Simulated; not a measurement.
**MgTl: response to a displaced atom**

MgTl is deformed so: atom 2 (Tl) moved by (0.000, 0.000, 0.050) Å. What stress and forces result, by LAPW, PAW and all-electron datasets made for the crystal?

Method: DFT PBE, scalar-relativistic.

## 1. The structure to begin with

It takes space group Pm-3m (No. 221, cubic). Conventional cell: a = 3.635 Å, b = 3.635 Å, c = 3.635 Å, α = 90.00°, β = 90.00°, γ = 90.00°. Mg (site symmetry m-3m) is surrounded by 8 Tl at 3.15 Å. Tl (site symmetry m-3m) is surrounded by 8 Mg at 3.15 Å.

Structure file:

```xyz
2
Lattice="3.6350 0.0000 0.0000 0.0000 3.6350 0.0000 0.0000 0.0000 3.6350" Properties=species:S:1:pos:R:3 pbc="T T T"
Mg    0.0000    0.0000    0.0000
Tl    1.8175    1.8175    1.8175
```

Atoms are numbered in the order of the input: Mg1, Tl2.

## 2. The deformed structure

Space group Pm-3m before, P4mm after.

## 3. Full-potential LAPW

input.yaml

```yaml
crystal:
  lattice:
    - [3.635, 0.0, 0.0]
    - [0.0, 3.635, 0.0]
    - [0.0, 0.0, 3.635]
  atoms:
    - { symbol: Mg, position: [0.0, 0.0, 0.0] }
    - { symbol: Tl, position: [0.5, 0.5, 0.5137551582] }
kpoints:
  mp_grid: { grid: [10, 10, 10] }
scf:
  occupations: { method: fermi_dirac, width: 0.08 }
hamiltonian:
  xc: pbe
  pseudopotentials: { kind: all_electron, lapw: { basis_error: 0.001 } }
output:
  forces: true
  stress: true
  eigenvalues: true
```

Output, shortened:

```text
LAPW: plane waves up to 6.477 Å⁻¹, error target 1.0e-3 eV per atom; small_component_spin mean_spin; Mg in spheres of 1.385 Å, 10 of its electrons in bands, Dirac shells []; Tl in spheres of 1.735 Å, 35 of its electrons in bands, Dirac shells []
[...]
Pseudopotentials: kind: all_electron
Pseudopotential: Mg, LAPW, valence charge 10, Koelling and Harmon's equation, gaussian nucleus
Pseudopotential: Tl, LAPW, valence charge 35, Koelling and Harmon's equation, gaussian nucleus
Functional definition: PBE
[...]
Crystal: 2 atoms, lattice volume = 48.030 Å³
Basis set: ecut = 159.8278615770985 eV, 251 PW (Γ), exchange–correlation at level 2
Bands: 27, of which v1, the nominal top of the filled ones, is band 23 counted from 1 (22 counted from 0)
Symmetry: 8 space group operations
Space group: P4mm (ITA 99), of the structure as read, at distance tolerance 3.6e-5 Å
k-points: 126 of 1000 (time reversal used)
[...]
SCF iter   1: F=—  HF=-556227.766321 eV  |F-HF|=—  |Δ(HF+E_count)|=         —  Δρ=1.13e-2  dr2=1.23e-1  ethr=2.72e-4  ⟨swp⟩=2.9  Hψ=22037  notcnv=0
[...]
SCF iter  10: F=-556227.684347 eV  HF=-556227.684347 eV  |F-HF|=8.15e-10  |Δ(HF+E_count)|=   1.19e-7  Δρ=2.81e-6  dr2=3.26e-9  ethr=2.98e-10  ⟨swp⟩=2.0  Hψ=10065  notcnv=0
[...]
SCF converged after 10 iterations
Free energy (F): -556227.684347 eV
[...]
E sigma→0 (E₀):  -556227.676502 eV
Entropy (-TS):   -0.015690 eV (-7.845 meV/atom)
Fermi energy:    12.302871 eV
[...]
--- Forces (eV/Å), atoms counted from 1 ---
  atom   1  Mg     0.00000000     0.00000000     0.09030357
  atom   2  Tl     0.00000000     0.00000000    -0.09030301
[...]
--- Stress (GPa, compression-positive) ---
        1.741178       0.000000      -0.000000
        0.000000       1.741178       0.000000
       -0.000000       0.000000       1.709154
  P = ⅓ Tr σ = 1.7305 GPa (17.305 kbar)
--- Band table (eV; the first three rows and the last of 126) ---
  k-point 0: bands = ["-114.4854", "-97.8027", "-97.7996", "-97.7996", "-97.7996", "-97.7971", "-97.7971", "-97.7971", "-64.3602", "-59.7052", "-59.7052", "-59.7051", "-31.1148", "-31.1147", "-31.1147", "0.5135", "0.5138", "0.8642", "0.8647", "0.8647", "2.7279", "14.7412", "14.7412", [...]
[...]
```

It took 19 s on 1 thread, shared host.

This run gives: pressure 1.73 GPa; no gap; largest force 0.090 eV/Å.

## 4. PAW on the default files

input.yaml, as its differences from that of step 3:

```diff
@@ -14,3 +14,3 @@
   xc: pbe
-  pseudopotentials: { kind: all_electron, lapw: { basis_error: 0.001 } }
+  pseudopotentials: { kind: paw }
 output:
@@ -19 +19,2 @@
   eigenvalues: true
+  efg: { contact_densities: true }
```

Output, shortened:

```text
Tl: output.efg is read without spin–orbit coupling, which moves field gradients at and beside such atoms by some per cent and up to a factor of two; PAW files take it under magnetization.noncollinear and magnetization.spin_orbit
[...]
Pseudopotentials: kind: paw
Pseudopotential: Mg, paw, valence charge 10, recommended cutoff 420 eV (normal)
Pseudopotential: Tl, paw, valence charge 13, recommended cutoff 420 eV (normal)
[... 1 set-up line as earlier in the session ...]
[...]
Crystal: 2 atoms, lattice volume = 48.030 Å³
Basis set: ecut = 420 eV, 925 PW (Γ), exchange–correlation on 50×50×50 points (8 copies of the dense FFT grid, shifted against one another)
Bands: 16, of which v1, the nominal top of the filled ones, is band 12 counted from 1 (11 counted from 0)
[... 2 set-up lines as earlier in the session ...]
[...]
  atom   1  Mg    -0.00000000     0.00000000     0.09031644
  atom   2  Tl     0.00000000     0.00000000    -0.09030132
[...]
--- Stress (GPa, compression-positive) ---
        1.742624       0.000000       0.000000
        0.000000       1.742624       0.000000
       -0.000000       0.000000       1.710611
  P = ⅓ Tr σ = 1.7320 GPa (17.320 kbar)
--- PAW observables at the nuclei: V_zz in 10²¹ V/m², potentials from the cell's mean, atoms counted from 1 ---
  atom   1  Mg V_zz =    +0.005455   η = 0.0000   by run symmetry: allowed
            electrostatic potential = -1104.759870 V   contact ρ = 7800.342141 e/Å³
  atom   2  Tl V_zz =    +0.071104   η = 0.0000   by run symmetry: allowed
            electrostatic potential = -17132.317485 V   contact ρ = 15283646.051376 e/Å³
--- Band table (eV; the first three rows and the last of 126) ---
  k-point 0: bands = ["-67.3509", "-34.1042", "-34.1041", "-34.1041", "-2.4821", "-2.4818", "-2.1319", "-2.1314", "-2.1314", "-0.2629", "11.7515", "11.7515", "11.7539", "12.7353", "14.5667", "14.5673"]
[...]
```

Wall time 4.8 s (1 thread, shared host).

In short: pressure 1.73 GPa; no gap; largest force 0.090 eV/Å; Vzz Mg1 0.01 (η = 0.00), Tl2 0.07 (η = 0.00) (10²¹ V/m²).

## 5. Datasets made for this crystal

input.yaml, as its differences from that of step 4:

```diff
@@ -14,3 +14,3 @@
   xc: pbe
-  pseudopotentials: { kind: paw }
+  pseudopotentials: { kind: all_electron, datasets: crystal }
 output:
```

Output, shortened:

```text
[...]
band count auto-derived: 14 (N_el = 15.0; filled up to band 8; 12 by the electrons, moments and atoms)
Tl: output.efg is read without spin–orbit coupling, which moves field gradients at and beside such atoms by some per cent and up to a factor of two; PAW files take it under magnetization.noncollinear and magnetization.spin_orbit
[...]
[... 1 set-up line as earlier in the session ...]
Pseudopotential: Mg, paw, valence charge 2, recommended cutoff 240 eV (normal), Koelling and Harmon's equation, gaussian nucleus
Pseudopotential: Tl, paw, valence charge 13, recommended cutoff 240 eV (normal), Koelling and Harmon's equation, gaussian nucleus
[... 1 set-up line as earlier in the session ...]
[...]
Crystal: 2 atoms, lattice volume = 48.030 Å³
Basis set: ecut = 240 eV, 437 PW (Γ), exchange–correlation on 40×40×40 points (8 copies of the dense FFT grid, shifted against one another)
[...]
--- Forces (eV/Å), atoms counted from 1 ---
  atom   1  Mg    -0.00000000     0.00000000     0.09027500
  atom   2  Tl     0.00000000     0.00000000    -0.09028283
[...]
--- Stress (GPa, compression-positive) ---
        1.739146       0.000000       0.000000
        0.000000       1.739146       0.000000
       -0.000000       0.000000       1.707144
  P = ⅓ Tr σ = 1.7285 GPa (17.285 kbar)
--- PAW observables at the nuclei: V_zz in 10²¹ V/m², potentials from the cell's mean, atoms counted from 1 ---
  atom   1  Mg V_zz =    +0.005559   η = 0.0000   by run symmetry: allowed
            electrostatic potential = -1104.753832 V   contact ρ = 7804.724776 e/Å³
  atom   2  Tl V_zz =    +0.069964   η = 0.0000   by run symmetry: allowed
            electrostatic potential = -17132.365755 V   contact ρ = 15273709.472728 e/Å³
--- Band table (eV; the first three rows and the last of 126) ---
  k-point 0: bands = ["0.5135", "0.5138", "0.8643", "0.8648", "0.8648", "2.7279", "14.7412", "14.7412", "14.7437", "15.7263", "17.5599", "17.5605"]
[...]
```

Run time: 11 s. Hardware: 1 thread, shared host.

Result: pressure 1.73 GPa; no gap; largest force 0.090 eV/Å; Vzz Mg1 0.01 (η = 0.00), Tl2 0.07 (η = 0.00) (10²¹ V/m²).

## 6. Side by side

Stress (GPa, compression positive):

```csv
method,xx,yy,zz,yz,xz,xy
LAPW,1.74,1.74,1.71,0.00,0.00,0.00
PAW,1.74,1.74,1.71,0.00,0.00,0.00
crystal datasets,1.74,1.74,1.71,0.00,0.00,0.00
```

Forces (eV/Å):

```csv
atom,LAPW x,LAPW y,LAPW z,PAW x,PAW y,PAW z,crystal datasets x,crystal datasets y,crystal datasets z
Mg1,0.000,0.000,0.090,0.000,0.000,0.090,0.000,0.000,0.090
Tl2,0.000,0.000,-0.090,0.000,0.000,-0.090,0.000,0.000,-0.090
```

| method | pressure (GPa) | largest force (eV/Å) | Vzz Mg1 (10²¹ V/m²) | Vzz Tl2 (10²¹ V/m²) | SCF cycles, all passes | time |
| --- | --- | --- | --- | --- | --- | --- |
| LAPW | 1.73 | 0.090 | – | – | 10 | 19 s |
| PAW | 1.73 | 0.090 | 0.01 | 0.07 | 7 | 4.8 s |
| crystal datasets | 1.73 | 0.090 | 0.01 | 0.07 | 9 | 11 s |

## 7. Summary of results

| quantity | value |
| --- | --- |
| pressure | LAPW 1.73, PAW 1.73, crystal datasets 1.73 GPa |
| largest shear or deviatoric stress (LAPW) | 0.02 GPa |
| force on Tl2 along the move | -0.090 eV/Å |

**Reading.** The force on Tl2 points against the move, a stiffness of 1.81 eV/Å² with all periodic images moving together. No run of the undeformed cell stands beside it, so the pressure holds what the given cell had before the change. PAW: stress within 0.01 GPa of LAPW, forces within 1 meV/Å. Crystal datasets: stress within 0.01 GPa of LAPW, forces within 1 meV/Å. Spin-orbit coupling is left out, though the cell holds Tl; in elements this heavy it can shift bands and gaps by tenths of an eV.
